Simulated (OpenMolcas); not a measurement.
# Os²⁺ among point charges: CASSCF and CASPT2 levels and susceptibility, part 2 of 2

How does a field of 4 point charges split the states of Os²⁺, and what χT follows?

OpenMolcas 26.06; ANO-RCC-VTZP, DKH2, active space 6 electrons in 5 orbitals (5d), orbitals: per spin and parity. Surroundings: 4 point charges of -1.25 e arranged as a tetrahedron (Td), 2.1 Å from the ion. Earlier steps stand in the parts before.

### Step 7. CASPT2: IPEA 0.25, imaginary shift 0.1 (closed shells correlated: 4f 5s 5p)

a.inp reads:

```
>>> COPY JOB001 $Project.JobIph
&CASPT2
Multistate=5 1 2 3 4 5
NoMult
Frozen=23
IPEA=0.25
Imaginary=0.1
MaxIter=60
WThr=0.0 0.3 0.05
PrWF=0.5
NoMix
>>> COPY JOB002 $Project.JobIph
&CASPT2
Multistate=45 1 2 3 4 5 6 7 8 9 10 11 12 13 14 15 16 17 18 19 20 21 22
23 24 25 26 27 28 29 30 31 32 33 34 35 36 37 38 39 40 41 42 43 44 45
NoMult
Frozen=23
IPEA=0.25
Imaginary=0.1
MaxIter=60
WThr=0.0 0.3 0.05
PrWF=0.5
NoMix
>>> COPY JOB003 $Project.JobIph
&CASPT2
Multistate=50 1 2 3 4 5 6 7 8 9 10 11 12 13 14 15 16 17 18 19 20 21 22
23 24 25 26 27 28 29 30 31 32 33 34 35 36 37 38 39 40 41 42 43 44 45 46
47 48 49 50
NoMult
Frozen=23
IPEA=0.25
Imaginary=0.1
MaxIter=60
WThr=0.0 0.3 0.05
PrWF=0.5
NoMix
```

The run is started by

```
OMP_NUM_THREADS=1 MOLCAS_MEM=1689 MOLCAS_PROJECT=a pymolcas a.inp > a.log
```

The log of the run:

```text
Orbital specifications:
      -----------------------

      Symmetry species                           1
                                                 a
      Frozen orbitals                           23
      Inactive orbitals                         11
      Active orbitals                            5
      Secondary orbitals                        65
      Deleted orbitals                           0
      Number of basis functions                104
Type of calculation                        SS-CASPT2
      Fock operator                              state-specific
      IPEA shift                                 0.25
      Real shift                                 0.00
      Imaginary shift                            0.10
      The input orbitals will be transformed to quasi-canonical
Reference energy:      -17239.3109867362
      E2 (Non-variational):      -1.1863566567
      Shift correction:          -0.0002591306
      E2 (Variational):          -1.1866157872
      Total energy:          -17240.4976025234
      Residual norm:              0.0000001172
      Reference weight:           0.89530
      Contributions to the CASPT2 correlation energy
      Active & Virtual Only:         -0.0978525047
      One Inactive Excited:          -0.2757811381
      Two Inactive Excited:          -0.8127230138
Reference energy:      -17239.3109867362
      E2 (Non-variational):      -1.1865865187
      Shift correction:          -0.0002900583
      E2 (Variational):          -1.1868765769
      Total energy:          -17240.4978633131
      Residual norm:              0.0000001604
      Reference weight:           0.89462
      Contributions to the CASPT2 correlation energy
      Active & Virtual Only:         -0.0980871157
      One Inactive Excited:          -0.2757762460
      Two Inactive Excited:          -0.8127231570
::    CASPT2 Root  1     Total energy: -17240.49760252
::    CASPT2 Root  2     Total energy: -17240.49786331
::    CASPT2 Root  3     Total energy: -17240.48608833
::    CASPT2 Root  4     Total energy: -17240.48537334
::    CASPT2 Root  5     Total energy: -17240.48609298
Orbital specifications:
      -----------------------

      Symmetry species                           1
                                                 a
      Frozen orbitals                           23
      Inactive orbitals                         11
      Active orbitals                            5
      Secondary orbitals                        65
      Deleted orbitals                           0
      Number of basis functions                104
Type of calculation                        SS-CASPT2
      Fock operator                              state-specific
      IPEA shift                                 0.25
      Real shift                                 0.00
      Imaginary shift                            0.10
      The input orbitals will be transformed to quasi-canonical
Reference energy:      -17239.2436296106
      E2 (Non-variational):      -1.1914565873
      Shift correction:          -0.0002504246
      E2 (Variational):          -1.1917070119
      Total energy:          -17240.4353366225
      Residual norm:              0.0000002929
      Reference weight:           0.89485
      Contributions to the CASPT2 correlation energy
      Active & Virtual Only:         -0.1027014346
      One Inactive Excited:          -0.2754667046
      Two Inactive Excited:          -0.8132884481
Reference energy:      -17239.2436296106
      E2 (Non-variational):      -1.1913742352
      Shift correction:          -0.0002494178
      E2 (Variational):          -1.1916236530
      Total energy:          -17240.4352532637
      Residual norm:              0.0000002513
      Reference weight:           0.89487
      Contributions to the CASPT2 correlation energy
      Active & Virtual Only:         -0.1026695375
      One Inactive Excited:          -0.2754241818
      Two Inactive Excited:          -0.8132805160
::    CASPT2 Root  1     Total energy: -17240.43533662
::    CASPT2 Root  2     Total energy: -17240.43525326
::    CASPT2 Root  3     Total energy: -17240.43539877
::    CASPT2 Root  4     Total energy: -17240.43077084
::    CASPT2 Root  5     Total energy: -17240.43094055
::    CASPT2 Root  6     Total energy: -17240.42729962
::    CASPT2 Root  7     Total energy: -17240.42731379
::    CASPT2 Root  8     Total energy: -17240.42731521
::    CASPT2 Root  9     Total energy: -17240.42884406
::    CASPT2 Root 10     Total energy: -17240.42902346
::    CASPT2 Root 11     Total energy: -17240.42887163
::    CASPT2 Root 12     Total energy: -17240.42359460
::    CASPT2 Root 13     Total energy: -17240.41819311
::    CASPT2 Root 14     Total energy: -17240.41815389
::    CASPT2 Root 15     Total energy: -17240.41803691
::    CASPT2 Root 16     Total energy: -17240.41681304
::    CASPT2 Root 17     Total energy: -17240.41681922
::    CASPT2 Root 18     Total energy: -17240.41705714
::    CASPT2 Root 19     Total energy: -17240.42097610
::    CASPT2 Root 20     Total energy: -17240.41561089
::    CASPT2 Root 21     Total energy: -17240.41604079
::    CASPT2 Root 22     Total energy: -17240.41396122
::    CASPT2 Root 23     Total energy: -17240.41396507
::    CASPT2 Root 24     Total energy: -17240.41397054
::    CASPT2 Root 25     Total energy: -17240.40568262
::    CASPT2 Root 26     Total energy: -17240.40591126
::    CASPT2 Root 27     Total energy: -17240.40525239
::    CASPT2 Root 28     Total energy: -17240.40653860
::    CASPT2 Root 29     Total energy: -17240.40691998
::    CASPT2 Root 30     Total energy: -17240.40696734
Orbital specifications:
      -----------------------

      Symmetry species                           1
                                                 a
      Frozen orbitals                           23
      Inactive orbitals                         11
      Active orbitals                            5
      Secondary orbitals                        65
      Deleted orbitals                           0
      Number of basis functions                104
Type of calculation                        SS-CASPT2
      Fock operator                              state-specific
      IPEA shift                                 0.25
      Real shift                                 0.00
      Imaginary shift                            0.10
      The input orbitals will be transformed to quasi-canonical
Reference energy:      -17239.2068666258
      E2 (Non-variational):      -1.1967912217
      Shift correction:          -0.0002640720
      E2 (Variational):          -1.1970552938
      Total energy:          -17240.4039219196
      Residual norm:              0.0000003606
      Reference weight:           0.89275
      Contributions to the CASPT2 correlation energy
      Active & Virtual Only:         -0.1054155455
      One Inactive Excited:          -0.2788308177
      Two Inactive Excited:          -0.8125448585
Reference energy:      -17239.2068666258
      E2 (Non-variational):      -1.1968445711
      Shift correction:          -0.0002635349
      E2 (Variational):          -1.1971081061
      Total energy:          -17240.4039747319
      Residual norm:              0.0000003567
      Reference weight:           0.89274
      Contributions to the CASPT2 correlation energy
      Active & Virtual Only:         -0.1054456186
      One Inactive Excited:          -0.2788512390
      Two Inactive Excited:          -0.8125477135
::    CASPT2 Root  1     Total energy: -17240.40392192
::    CASPT2 Root  2     Total energy: -17240.40397473
::    CASPT2 Root  3     Total energy: -17240.40369528
::    CASPT2 Root  4     Total energy: -17240.40318304
::    CASPT2 Root  5     Total energy: -17240.40389390
::    CASPT2 Root  6     Total energy: -17240.39841169
::    CASPT2 Root  7     Total energy: -17240.40081526
::    CASPT2 Root  8     Total energy: -17240.40037239
::    CASPT2 Root  9     Total energy: -17240.40055199
::    CASPT2 Root 10     Total energy: -17240.39795236
::    CASPT2 Root 11     Total energy: -17240.39653628
::    CASPT2 Root 12     Total energy: -17240.39634526
::    CASPT2 Root 13     Total energy: -17240.39649974
::    CASPT2 Root 14     Total energy: -17240.38793427
::    CASPT2 Root 15     Total energy: -17240.38782575
::    CASPT2 Root 16     Total energy: -17240.38806615
::    CASPT2 Root 17     Total energy: -17240.38968978
::    CASPT2 Root 18     Total energy: -17240.38957849
::    CASPT2 Root 19     Total energy: -17240.38434020
::    CASPT2 Root 20     Total energy: -17240.37740568
::    CASPT2 Root 21     Total energy: -17240.37609020
::    CASPT2 Root 22     Total energy: -17240.37741994
::    CASPT2 Root 23     Total energy: -17240.37862625
::    CASPT2 Root 24     Total energy: -17240.37922355
::    CASPT2 Root 25     Total energy: -17240.36757362
::    CASPT2 Root 26     Total energy: -17240.36606724
::    CASPT2 Root 27     Total energy: -17240.36555546
::    CASPT2 Root 28     Total energy: -17240.36567013
::    CASPT2 Root 29     Total energy: -17240.36092394
::    CASPT2 Root 30     Total energy: -17240.36082752
```

Time for this run: 4.7 min (1 thread, shared host).

SS-CASPT2: lowest energy less the reference's lowest, -1.1867 hartree; reference weights 0.870 to 0.895.

States without spin-orbit coupling:

```tsv
state	degeneracy	E (cm-1)	free-ion L (%)
5E	2	0	D (100)
5T2	3	2608	D (100)
3T1	3	13696	H (73)
3E	2	14678	H (97)
3T1	3	15104	H (44)
3T2	3	15456	H (72)
3A2	1	16271	F (100)
3A1	1	16846	G (100)
3T1	3	17471	H (64)
3T2	3	17742	F (63)
3E	2	17977	G (93)
3T1	3	18385	G (66)
3T2	3	19956	G (87)
3T1	3	20217	F (40)
1E	2	20583	I (90)
1T2	3	20662	I (73)
3E	2	20698	D (96)
1T2	3	21323	G (56)
3T2	3	21735	D (97)
1A2	1	21798	I (100)
1A1	1	21899	I (55)
1T1	3	22227	I (61)
1E	2	23725	G (94)
1T2	3	24096	I (82)
```

With spin-orbit coupling:

| E (cm-1) | Degeneracy | Label | 2S+1 |
| --- | --- | --- | --- |
| 0 | 1 | A1 | 5 |
| 190 | 3 | T1 | 5 |
| 280 | 2 | E | 5 |
| 730 | 3 | T2 | 5 |
| 3670 | 1 | A2 | 5 |
| 4530 | 3 | T2 | 5 |
| 5220 | 2 | E | 5 |
| 5810 | 3 | T1 | 5 |
| 6170 | 3 | T2 | 5 |
| 7840 | 3 | T1 | 5 |
| 8160 | 1 | A1 | 5 |
| 12860 | 3 | T2 | 3 |
| 13710 | 2 | E | 3 |
| 14230 | 3 | T1 | 3 |
| 14560 | 1 | A1 | 3 |
| 16090 | 3 | T2 | 3 |
| 16200 | 2 | E | 3 |
| 16650 | 3 | T1 | 3 |
| 16730 | 3 | T2 | 3 |
| 16820 | 1 | A1 | 3 |
| 16840 | 2 | E | 3 |
| 16930 | 3 | T1 | 3 |
| 17220 | 1 | A2 | 3 |
| 17230 | 3 | T1 | 3 |

Powder χT (cm³ K/mol): 0.08 at 2 K, 0.20 at 5 K, 0.39 at 10 K, 0.78 at 20 K, 1.95 at 50 K, 3.45 at 100 K, 4.16 at 150 K, 4.48 at 200 K, 4.66 at 250 K, 4.77 at 300 K.

### Step 8. The methods side by side

A. CASSCF
B. SS-CASPT2, IPEA 0.25, imaginary shift 0.1 (closed shells correlated: 4f 5s 5p)

```tsv
method	ground state	first state of that spin (cm-1)	first gap with spin-orbit (cm-1)	χT at 300 K
A	5E	5T2 2834	193.5	4.74
B	5E	5T2 2608	188.1	4.77
```

### Step 9. Outcome

This closing draws on all 2 parts.

| quantity | value |
| --- | --- |
| method | SS-CASPT2, IPEA 0.25, imaginary shift 0.1 (closed shells correlated: 4f 5s 5p) |
| spin-free ground state | 5E, 2-fold in its orbital part |
| first state of the same spin within the active space | 5T2 at 2610 cm⁻¹ |
| lowest level | 1-fold A1 |
| next level | 188.1 cm⁻¹ |
| χT at 300 K | 4.77 cm³ K/mol |
| effective moment at 300 K | 6.17 μB |

Cost by method:

```tsv
method	time of its own steps	time with the reference
A. CASSCF	81 s	81 s
B. SS-CASPT2, IPEA 0.25, imaginary shift 0.1, +4f 5s 5p	4.7 min	6.1 min
```

Times are of one thread on a shared host.

The spin-free ground state (5E) comes to 100 % from free-ion D terms and keeps the highest spin of the shell. χT at 300 K is 4.77, against 3.01 cm³ K/mol for the spin alone, so orbital moment adds to it. An active space of the d shell alone favours high spin; real ions in strong fields can be low spin. CASPT2 does not keep the components of a term degenerate, and the means are used. An orbital doublet at a regular site is open to a Jahn-Teller distortion, which this geometry leaves out. The field of point charges can differ much from that of real complexes. Point charges carry no covalency, so the field is a model and not that of real ligands.

Of two timed runs behind this, the shorter needed 81 s of wall time and the longer 4.7 min, on one thread (processor not recorded).
